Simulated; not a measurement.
# FH₃OSeSi: trial inputs and their diagnosis

3 inputs were typed for FH₃OSeSi. Each is run as it stands; the log then has to tell whether the result can be used.

Program: an electronic-structure code, Gaussian basis. Level of theory: the settings change from run to run. These are calculated values, not measurements.

## Step 1: The relaxed structure

The structure was relaxed beforehand with PBE0-D4 in a triple-zeta def2 set.

SMILES `O[SiH](F)[SeH]`, 7 atoms, charge 0, spin multiplicity 1.

Atoms are counted from 1 here; the program's logs count them from 0.

Bond lengths: O1–Si2 1.626 Å, O1–H5 0.960 Å, Si2–F3 1.593 Å, Si2–Se4 2.267 Å, Si2–H6 1.471 Å, Se4–H7 1.470 Å. Angles: Si2–O1–H5 118.0°, O1–Si2–F3 111.6°, O1–Si2–Se4 112.8°, O1–Si2–H6 105.8°, F3–Si2–Se4 103.3°, F3–Si2–H6 108.6°, Se4–Si2–H6 114.8°, Si2–Se4–H7 91.2°.

## Step 2: Input 1

Contents of in.yaml:

```yaml
crystal:
  periodic: [false, false, false]
  atoms:
    - {symbol: O, position_ang: [-0.890869, 1.147606, 0.204435]}
    - {symbol: Si, position_ang: [0.164799, -0.038686, 0.551814]}
    - {symbol: F, position_ang: [-0.400286, -1.018069, 1.673824]}
    - {symbol: Se, position_ang: [0.540014, -1.421484, -1.204600]}
    - {symbol: H, position_ang: [-1.674022, 0.919780, -0.301088]}
    - {symbol: H, position_ang: [1.365177, 0.632520, 1.074824]}
    - {symbol: H, position_ang: [0.956388, -0.289768, -2.044810]}
basis:
  gaussian: {orbitals: def2-SVPD}
magnetization: {spin_polarized: true, initial_magnetization: 1}
hamiltonian: {xc: {name: RPBE}}
output: {forces: true}
```

Launch:

```console
$ dft run in.yaml --threads 2 --pin off --events-out ev --progress --plain --max-ram 4352MiB
```

The program printed:

```text
Error: a molecule whose nuclei and cores have a total charge of 68 cannot have a net charge of 0 together with 1 unpaired electrons
```

Wall time 0.05 s (2 threads of Intel Xeon 6975P-C, shared host).

**Diagnosis.** The program refused the input. The number of unpaired electrons doesn't fit the electron count. Fix: make charge and initial_magnetization agree: an even electron count takes an even number of unpaired electrons.

## Step 3: Input 2

Contents of in.yaml:

```yaml
crystal:
  periodic: [false, false, false]
  atoms:
    - {symbol: O, position_ang: [-0.890869, 1.147606, 0.204435]}
    - {symbol: Si, position_ang: [0.164799, -0.038686, 0.551814]}
    - {symbol: F, position_ang: [-0.400286, -1.018069, 1.673824]}
    - {symbol: Se, position_ang: [0.540014, -1.421484, -1.204600]}
    - {symbol: H, position_ang: [-1.674022, 0.919780, -0.301088]}
    - {symbol: H, position_ang: [1.365177, 0.632520, 1.074824]}
    - {symbol: H, position_ang: [0.956388, -0.289768, -2.044810]}
basis:
  gaussian: {orbitals: aug-cc-pVDZ, final_grid: {core_spheres: 1, valence_spheres: 1, degree: 5}}
hamiltonian: {xc: {name: wB97M-V}}
output: {forces: true}
```

The command is unchanged.

The program printed, cut to the lines that bear on the results:

```text
Functional definition: wB97M-V
  name "wB97M-V"
  cite "Mardirossian & Head-Gordon, J. Chem. Phys. 144, 214110 (2016) doi:10.1063/1.4952647"
  cite "Becke, J. Chem. Phys. 107, 8554 (1997) doi:10.1063/1.475007"
  cite "Vydrov & Van Voorhis, J. Chem. Phys. 133, 244103 (2010) doi:10.1063/1.3521275"
  # Of w^i u^j: cxij and so on, Table III.
[...]
  gx(w, u) = 1 - cx + cx01*u + cx10*w
  gss(w, u) = css00 + css04*u^4 + css10*w + css20*w^2 + css43*w^4*u^3
  gos(w, u) = cos00 + cos10*w + (cos20 + cos21*u)*w^2 + (cos60 + cos61*u)*w^6
[...]
      + integral(e_c_pw_mod_opposite_spin*gos(b97_w_opposite, b97_u_opposite)) + vv10(b, c)
1366 factors; integrals over basis functions are off by at most 1.0e-3 eV
466 factors; integrals over basis functions are off by at most 1.1e-5 eV
[...]
mean field -78007.97052150 eV, -2866.7400409635 hartree, gradient 7.6e-5 eV, S^2 0.000000; 0 other end points of the search recorded, 0 dependent functions left out
[...]
reference -78007.97062748 eV, -2866.7400448581 hartree; 34, 34 occupied and 102, 102 virtual orbitals, 1366 factors
Total energy: -78007.97062748 eV, -2866.7400448581 hartree
Atom 0 at    -0.890869     1.147606     0.204435 Å, force    -1.421445    -6.752773    -0.995301 eV/Å
Atom 1 at     0.164799    -0.038686     0.551814 Å, force    -2.978931     2.717082     1.216177 eV/Å
Atom 2 at    -0.400286    -1.018069     1.673824 Å, force     0.390520     3.167674    -3.600047 eV/Å
Atom 3 at     0.540014    -1.421484    -1.204600 Å, force    -0.500526    -0.772103     0.286556 eV/Å
Atom 4 at    -1.674022     0.919780    -0.301088 Å, force     4.904161     1.273562     3.228189 eV/Å
Atom 5 at     1.365177     0.632520     1.074824 Å, force    -0.460288     0.002311     0.160716 eV/Å
Atom 6 at     0.956388    -0.289768    -2.044810 Å, force     0.066509     0.364248    -0.296290 eV/Å
Dipole moment:    -0.034275     0.173450    -0.295704 e Å
```

It took 5.5 s on 2 threads of Intel Xeon 6975P-C, shared host; peak memory 0.5 GiB.

**Diagnosis.** It ended without an error, which proves nothing about the input. The integration grid is far too coarse. Its energy carries the error of the grid. Cure: drop final_grid and take the default grid.

## Step 4: Input 3

Contents of in.yaml:

```yaml
crystal:
  periodic: [false, false, false]
  atoms:
    - {symbol: O, position_ang: [-0.890869, 1.147606, 0.204435]}
    - {symbol: Si, position_ang: [0.164799, -0.038686, 0.551814]}
    - {symbol: F, position_ang: [-0.400286, -1.018069, 1.673824]}
    - {symbol: Se, position_ang: [0.540014, -1.421484, -1.204600]}
    - {symbol: H, position_ang: [-1.674022, 0.919780, -0.301088]}
    - {symbol: H, position_ang: [1.365177, 0.632520, 1.074824]}
    - {symbol: H, position_ang: [0.956388, -0.289768, -2.044810]}
basis:
  gaussian: {orbitals: pcseg-2}
total_charge: 3
magnetization: {spin_polarized: true, initial_magnetization: 1}
hamiltonian: {xc: {name: PBEsol}, dispersion: d3bjatm}
output: {forces: true}
```

The command is unchanged.

The program printed, cut to the lines that bear on the results:

```text
Functional definition: PBEsol
  name "PBEsol"
  cite "Perdew et al., Phys. Rev. Lett. 100, 136406 (2008) doi:10.1103/PhysRevLett.100.136406"
  cite "Perdew, Burke & Ernzerhof, Phys. Rev. Lett. 77, 3865 (1996) doi:10.1103/PhysRevLett.77.3865"
  parent pbesol
[...]
1093 factors; their error is unknown
[...]
mean field -77905.85329149 eV, -2862.9873019784 hartree, gradient 9.3e-6 eV, S^2 1.298772; 10 other end points of the search recorded, 0 dependent functions left out
[...]
reference -77905.85333042 eV, -2862.9873034091 hartree; 33, 32 occupied and 146, 147 virtual orbitals, 1093 factors
Total energy: -77905.91450157 eV, -2862.9895514072 hartree
Atom 0 at    -0.890869     1.147606     0.204435 Å, force     0.941038     0.816556    -0.067562 eV/Å
Atom 1 at     0.164799    -0.038686     0.551814 Å, force    -2.199251    -1.139616     3.209124 eV/Å
Atom 2 at    -0.400286    -1.018069     1.673824 Å, force     0.455429     0.504662    -0.430376 eV/Å
Atom 3 at     0.540014    -1.421484    -1.204600 Å, force     0.347840    -2.425846    -1.436752 eV/Å
Atom 4 at    -1.674022     0.919780    -0.301088 Å, force    -2.741077     0.382087    -0.917104 eV/Å
Atom 5 at     1.365177     0.632520     1.074824 Å, force     2.530583     0.928293     0.801598 eV/Å
Atom 6 at     0.956388    -0.289768    -2.044810 Å, force     0.665438     0.933864    -1.158928 eV/Å
Dipole moment:     0.135791     0.844267    -0.350962 e Å
```

It took 17 s on 2 threads of Intel Xeon 6975P-C, shared host; peak memory 0.49 GiB.

**Diagnosis.** It ended without an error, which proves nothing about the input. The charge is far from anything that the molecule holds. It asks for charge +3; the species has 0. Its energy belongs to another ion. Cure: type the charge that the molecule really has.

## Step 5: Summary

```tsv
input	level	ended	cause	time
1	RPBE/def2-SVPD	refused	the number of unpaired electrons doesn't fit the electron count	0.05 s
2	wB97M-V/aug-cc-pVDZ	converged	the integration grid is far too coarse	5.5 s
3	PBEsol/pcseg-2	converged	the charge is far from anything that the molecule holds	17 s
```

1 refused, 2 converged. A refusal costs next to no computing time. The dangerous case is the input that converges on a wrong geometry, charge, spin, basis or grid: often only a look at the input shows it.
